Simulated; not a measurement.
# CH5FOSi: a spread of methods and bases, part 2 of 2

Gaussian basis; the settings change from run to run.

## Step 7: wPBEh/6-31++G**

This run has coordinates scaled by 1.25, relativity set to scalar, the search for lower states set to light.

in.yaml

```yaml
crystal:
  periodic: [false, false, false]
  atoms:
    - {symbol: C, position_ang: [-1.323977, 0.478355, 0.252681]}
    - {symbol: Si, position_ang: [0.748322, -0.074239, -0.614607]}
    - {symbol: O, position_ang: [2.124779, -0.532499, 0.823450]}
    - {symbol: F, position_ang: [0.482607, -1.648998, -1.821496]}
    - {symbol: H, position_ang: [-2.199104, 0.780234, -0.751860]}
    - {symbol: H, position_ang: [-1.227607, 1.564564, 1.075121]}
    - {symbol: H, position_ang: [-1.854973, -0.556233, 0.970936]}
    - {symbol: H, position_ang: [1.517476, 1.272513, -1.615690]}
    - {symbol: H, position_ang: [1.843228, -1.341322, 1.660217]}
basis:
  gaussian: {orbitals: "6-31++G**"}
hamiltonian: {xc: {name: wPBEh}, pseudopotentials: {relativity: scalar}}
scf: {lower_state_search: light}
output: {forces: true}
```

Run with:

```
dft run in.yaml --threads 2 --pin off --events-out ev --progress --plain --max-ram 32768MiB --backend cpu
```

The program printed:

```text
Functional definition: wPBEh
  name "wPBEh"
  cite "Heyd, Scuseria & Ernzerhof, J. Chem. Phys. 118, 8207 (2003) doi:10.1063/1.1564060"
  cite "Krukau, Vydrov, Izmaylov & Scuseria, J. Chem. Phys. 125, 224106 (2006) doi:10.1063/1.2404663"
  cite "Heyd & Scuseria, J. Chem. Phys. 120, 7274 (2004) doi:10.1063/1.1668634"
  cite "Ernzerhof & Perdew, J. Chem. Phys. 109, 3313 (1998) doi:10.1063/1.476928"
  cite "Perdew, Burke & Ernzerhof, Phys. Rev. Lett. 77, 3865 (1996) doi:10.1103/PhysRevLett.77.3865"
  parent pbe
  parameter a = 0.25
  parameter omega = 0.11/bohr
  exchange = wpbe_x - a*pbe_x_sr(omega) + a*exact_x_sr(omega)
  correlation = pbe_c
965 factors; integrals over basis functions are off by at most 9.7e-4 eV
119 factors; integrals over basis functions are off by at most 1.8e-6 eV
mean field evaluation 1: about -13754.4685 eV, gradient 7.3e1 eV
mean field evaluation 2: about -13695.1728 eV, gradient 1.7e2 eV
mean field evaluation 4: about -13765.0974 eV, gradient 1.5e1 eV
mean field evaluation 8: about -13765.5886 eV, gradient 6.1e-1 eV
mean field evaluation 16: about -13765.6784 eV, gradient 5.5e-4 eV
mean field -13765.67839615 eV, -505.8793503467 hartree, gradient 6.5e-5 eV, S^2 0.000000; 0 other end points of the search recorded, 0 dependent functions left out
the calculation of the forces begins
reference -13765.67848197 eV, -505.8793535005 hartree; 21, 21 occupied and 89, 89 virtual orbitals, 965 factors
Total energy: -13765.67848197 eV, -505.8793535005 hartree
Relativity: scalar
Atom 0 at    -1.323977     0.478355     0.252681 Å, force    -1.677017     0.338408     0.640246 eV/Å
Atom 1 at     0.748322    -0.074239    -0.614607 Å, force     0.403481    -1.498316     0.284088 eV/Å
Atom 2 at     2.124779    -0.532499     0.823450 Å, force    -3.751883    -2.515221     0.802826 eV/Å
Atom 3 at     0.482607    -1.648998    -1.821496 Å, force     0.612708     3.630157     2.792549 eV/Å
Atom 4 at    -2.199104     0.780234    -0.751860 Å, force     3.065344    -1.050071     3.278585 eV/Å
Atom 5 at    -1.227607     1.564564     1.075121 Å, force    -0.147749    -3.657787    -2.793956 eV/Å
Atom 6 at    -1.854973    -0.556233     0.970936 Å, force     1.914190     3.427794    -2.460049 eV/Å
Atom 7 at     1.517476     1.272513    -1.615690 Å, force    -1.254312    -2.495417     1.783606 eV/Å
Atom 8 at     1.843228    -1.341322     1.660217 Å, force     0.835239     3.820455    -4.327895 eV/Å
Dipole moment:    -0.437508     0.410090     0.439268 e Å
```

Run time: 4.6 s. Hardware: 2 threads, shared host.

Largest force 5.833 eV/Å, dipole 3.57 D.

## Step 8: CAM-B3LYP/def2-SVPD

Options: unrestricted orbitals, atoms shaken by 0.08 Å.

in.yaml

```yaml
crystal:
  periodic: [false, false, false]
  atoms:
    - {symbol: C, position_ang: [-0.927097, 0.538135, 0.244394]}
    - {symbol: Si, position_ang: [0.522415, -0.070643, -0.508674]}
    - {symbol: O, position_ang: [1.755934, -0.538680, 0.573881]}
    - {symbol: F, position_ang: [0.337200, -1.306538, -1.451510]}
    - {symbol: H, position_ang: [-1.803051, 0.733237, -0.634910]}
    - {symbol: H, position_ang: [-1.001433, 1.298017, 0.939839]}
    - {symbol: H, position_ang: [-1.424476, -0.435691, 0.797793]}
    - {symbol: H, position_ang: [1.269737, 0.950120, -1.274505]}
    - {symbol: H, position_ang: [1.361730, -1.125621, 1.313508]}
basis:
  gaussian: {orbitals: def2-SVPD}
magnetization: {spin_polarized: true, initial_magnetization: 0}
hamiltonian: {xc: {name: CAM-B3LYP}}
output: {forces: true}
```

The command is unchanged.

The program printed:

```text
Functional definition: CAM-B3LYP
  name "CAM-B3LYP"
  cite "Yanai, Tew & Handy, Chem. Phys. Lett. 393, 51 (2004) doi:10.1016/j.cplett.2004.06.011"
  cite "Iikura, Tsuneda, Yanai & Hirao, J. Chem. Phys. 115, 3540 (2001) doi:10.1063/1.1383587"
  cite "Becke, Phys. Rev. A 38, 3098 (1988) doi:10.1103/PhysRevA.38.3098"
  cite "Lee, Yang & Parr, Phys. Rev. B 37, 785 (1988) doi:10.1103/PhysRevB.37.785"
  cite "Vosko, Wilk & Nusair, Can. J. Phys. 58, 1200 (1980) doi:10.1139/p80-159"
  parameter alpha = 0.19
  parameter beta = 0.46
  parameter omega = 0.33/bohr
  parameter ac = 0.81
  # Exact exchange under (alpha + beta erf(omega r))/r, Becke's under what is left of 1/r.
  exchange = (1 - alpha - beta)*b88_x + beta*b88_x_sr(omega) + alpha*exact_x + beta*exact_x_lr(omega)
  correlation = (1 - ac)*vwn5_c + ac*lyp_c
1096 factors; their error is unknown
478 factors; integrals over basis functions are off by at most 2.3e-5 eV
mean field evaluation 1: about -13746.8112 eV, gradient 4.4e1 eV
mean field evaluation 2: about -13742.8433 eV, gradient 5.6e1 eV
mean field evaluation 4: about -13753.9244 eV, gradient 1.6e0 eV
mean field evaluation 8: about -13753.9349 eV, gradient 1.8e-2 eV
mean field evaluation 16: about -13753.9872 eV, gradient 1.9e-5 eV
mean field -13753.98715808 eV, -505.4497052721 hartree, gradient 1.9e-5 eV, S^2 0.000000; 0 other end points of the search recorded, 0 dependent functions left out
the calculation of the forces begins
reference -13753.98729177 eV, -505.4497101850 hartree; 21, 21 occupied and 109, 109 virtual orbitals, 1096 factors
Total energy: -13753.98729177 eV, -505.4497101850 hartree
Atom 0 at    -0.927097     0.538135     0.244394 Å, force    -6.294581    -3.767640    -1.671931 eV/Å
Atom 1 at     0.522415    -0.070643    -0.508674 Å, force     4.700443     1.808927     0.742210 eV/Å
Atom 2 at     1.755934    -0.538680     0.573881 Å, force    -2.258645    -1.345118     1.687452 eV/Å
Atom 3 at     0.337200    -1.306538    -1.451510 Å, force    -1.040100    -1.936018    -1.459449 eV/Å
Atom 4 at    -1.803051     0.733237    -0.634910 Å, force     2.400072    -0.333587     2.218861 eV/Å
Atom 5 at    -1.001433     1.298017     0.939839 Å, force     0.339236     2.010082     1.495875 eV/Å
Atom 6 at    -1.424476    -0.435691     0.797793 Å, force     1.047898     2.127523    -1.100624 eV/Å
Atom 7 at     1.269737     0.950120    -1.274505 Å, force    -0.204797     0.067254    -0.259664 eV/Å
Atom 8 at     1.361730    -1.125621     1.313508 Å, force     1.310475     1.368576    -1.652731 eV/Å
Dipole moment:    -0.571068     0.126375     0.347641 e Å
```

It took 8.5 s on 2 threads, shared host; peak memory 0.46 GiB.

Largest force 7.524 eV/Å, dipole 3.27 D, ⟨S²⟩ 0.000.

## Step 9: BLYP/def2-mTZVP

Set apart from the defaults: atoms shaken by 0.08 Å.

in.yaml

```yaml
crystal:
  periodic: [false, false, false]
  atoms:
    - {symbol: C, position_ang: [-1.003573, 0.224050, 0.241706]}
    - {symbol: Si, position_ang: [0.571177, -0.027666, -0.597746]}
    - {symbol: O, position_ang: [1.666680, -0.295990, 0.671916]}
    - {symbol: F, position_ang: [0.263566, -1.276497, -1.487996]}
    - {symbol: H, position_ang: [-1.813459, 0.607464, -0.496114]}
    - {symbol: H, position_ang: [-0.938439, 1.337065, 0.997874]}
    - {symbol: H, position_ang: [-1.413222, -0.365106, 0.709355]}
    - {symbol: H, position_ang: [1.175830, 0.910356, -1.237926]}
    - {symbol: H, position_ang: [1.526909, -1.235410, 1.305688]}
basis:
  gaussian: {orbitals: def2-mTZVP}
hamiltonian: {xc: {name: BLYP}}
output: {forces: true}
```

Launched as before.

The program printed:

```text
Functional definition: BLYP
  name "BLYP"
  cite "Becke, Phys. Rev. A 38, 3098 (1988) doi:10.1103/PhysRevA.38.3098"
  cite "Lee, Yang & Parr, Phys. Rev. B 37, 785 (1988) doi:10.1103/PhysRevB.37.785"
  parameter beta = 0.0042
  parameter a = 0.04918
  parameter b = 0.132
  parameter c = 0.2533
  parameter d = 0.349
  exchange = b88_x(beta = beta)
  correlation = lyp_c(a = a, b = b, c = c, d = d)
913 factors; their error is unknown
mean field evaluation 1: about -13743.0325 eV, gradient 9.8e1 eV
mean field evaluation 2: about -13686.9948 eV, gradient 1.8e2 eV
mean field evaluation 4: about -13760.3369 eV, gradient 1.8e1 eV
mean field evaluation 8: about -13760.9803 eV, gradient 5.3e-2 eV
mean field evaluation 16: about -13760.9518 eV, gradient 8.8e-5 eV
mean field -13760.95183713 eV, -505.7056525063 hartree, gradient 1.9e-5 eV, S^2 0.000000; 0 other end points of the search recorded, 0 dependent functions left out
the calculation of the forces begins
reference -13760.95217093 eV, -505.7056647731 hartree; 21, 21 occupied and 78, 78 virtual orbitals, 913 factors
Total energy: -13760.95217093 eV, -505.7056647731 hartree
Atom 0 at    -1.003573     0.224050     0.241706 Å, force     4.533585    16.054758    -7.657572 eV/Å
Atom 1 at     0.571177    -0.027666    -0.597746 Å, force    -0.980505    -2.902812     5.389067 eV/Å
Atom 2 at     1.666680    -0.295990     0.671916 Å, force    -0.096607    -3.878071     1.902423 eV/Å
Atom 3 at     0.263566    -1.276497    -1.487996 Å, force     0.044480    -2.066995    -1.842494 eV/Å
Atom 4 at    -1.813459     0.607464    -0.496114 Å, force     0.966597    -0.522730     0.651844 eV/Å
Atom 5 at    -0.938439     1.337065     0.997874 Å, force     0.016228    -3.141021    -1.863261 eV/Å
Atom 6 at    -1.413222    -0.365106     0.709355 Å, force    -7.062895   -11.368804     8.978209 eV/Å
Atom 7 at     1.175830     0.910356    -1.237926 Å, force     2.191219     4.030624    -2.938711 eV/Å
Atom 8 at     1.526909    -1.235410     1.305688 Å, force     0.387898     3.795052    -2.619505 eV/Å
Dipole moment:    -0.204669     0.004770     0.117593 e Å
```

Run time: 2 s. Hardware: 2 threads, shared host.

Largest force 18.356 eV/Å, dipole 1.13 D.

## Step 10: SVWN5/aug-cc-pVTZ

Set apart from the defaults: atoms shaken by 0.03 Å, density fitting with def2-universal-jkfit, high accuracy, the search for lower states set to light.

in.yaml

```yaml
crystal:
  periodic: [false, false, false]
  atoms:
    - {symbol: C, position_ang: [-1.055722, 0.391173, 0.180208]}
    - {symbol: Si, position_ang: [0.606353, -0.026433, -0.487712]}
    - {symbol: O, position_ang: [1.625870, -0.440673, 0.620957]}
    - {symbol: F, position_ang: [0.352571, -1.324268, -1.444409]}
    - {symbol: H, position_ang: [-1.782963, 0.634224, -0.582659]}
    - {symbol: H, position_ang: [-0.983959, 1.236453, 0.886113]}
    - {symbol: H, position_ang: [-1.484261, -0.459927, 0.781519]}
    - {symbol: H, position_ang: [1.197121, 0.986205, -1.277060]}
    - {symbol: H, position_ang: [1.514486, -1.054579, 1.356109]}
basis:
  gaussian: {orbitals: aug-cc-pVTZ, fitting: {mean_field: def2-universal-jkfit}}
hamiltonian: {xc: {name: SVWN5}}
accuracy: high
scf: {lower_state_search: light}
```

The command is unchanged.

The program printed:

```text
Functional definition: SVWN5
  name "SVWN5"
  cite "Dirac, Proc. Camb. Phil. Soc. 26, 376 (1930) doi:10.1017/S0305004100016108"
  cite "Slater, Phys. Rev. 81, 385 (1951) doi:10.1103/PhysRev.81.385"
  cite "Vosko, Wilk & Nusair, Can. J. Phys. 58, 1200 (1980) doi:10.1139/p80-159"
  exchange = slater_x
  correlation = vwn5_c
447 factors; integrals over basis functions are off by at most 1.0e0 eV
mean field evaluation 1: about -13676.2629 eV, gradient 9.4e1 eV
mean field evaluation 2: about -13638.9975 eV, gradient 1.6e2 eV
mean field evaluation 4: about -13691.8363 eV, gradient 1.5e1 eV
mean field evaluation 8: about -13692.2925 eV, gradient 5.1e-2 eV
mean field evaluation 16: about -13692.2900 eV, gradient 2.0e-5 eV
mean field -13692.28998069 eV, -503.1823758230 hartree, gradient 9.2e-8 eV, S^2 0.000000; 0 other end points of the search recorded, 0 dependent functions left out
reference -13692.28998687 eV, -503.1823760501 hartree; 21, 21 occupied and 282, 282 virtual orbitals, 447 factors
Total energy: -13692.28998687 eV, -503.1823760501 hartree
```

Run time: 6.5 s. Hardware: 2 threads, shared host; peak memory 0.44 GiB.

## Step 11: All runs side by side

```csv
level,charge,multiplicity,geometry,functions,energy (eV),time
SVWN5/6-31G*,1,2,shaken,74,-13677.314,4.8 s
r2SCAN/pcseg-2,-1,2,relaxed,194,-13759.895,22 s
wB97X/def2-SVPD,0,1,shaken,130,-13755.142,15 s
B3LYP5/cc-pVDZ,0,1,relaxed,85,-13759.308,3.1 s
B97/cc-pVTZ,0,1,shaken,194,-13757.445,12 s
wPBEh/6-31++G**,0,1,scaled,110,-13765.678,4.6 s
CAM-B3LYP/def2-SVPD,0,1,shaken,130,-13753.987,8.5 s
BLYP/def2-mTZVP,0,1,shaken,99,-13760.952,2 s
SVWN5/aug-cc-pVTZ,0,1,shaken,303,-13692.290,6.5 s
```

## Step 12: Outcome

What follows sums up all 2 parts.

| quantity | value |
| --- | --- |
| runs | 9 |
| quickest | BLYP/def2-mTZVP, 2 s |
| slowest | r2SCAN/pcseg-2, 22 s |

What this shows: The runs differ in state or geometry as well as level, so their energies can't be set against each other. Run time spans a factor of 11, from BLYP/def2-mTZVP to r2SCAN/pcseg-2. The jobs differ in tasks and options as well as level.
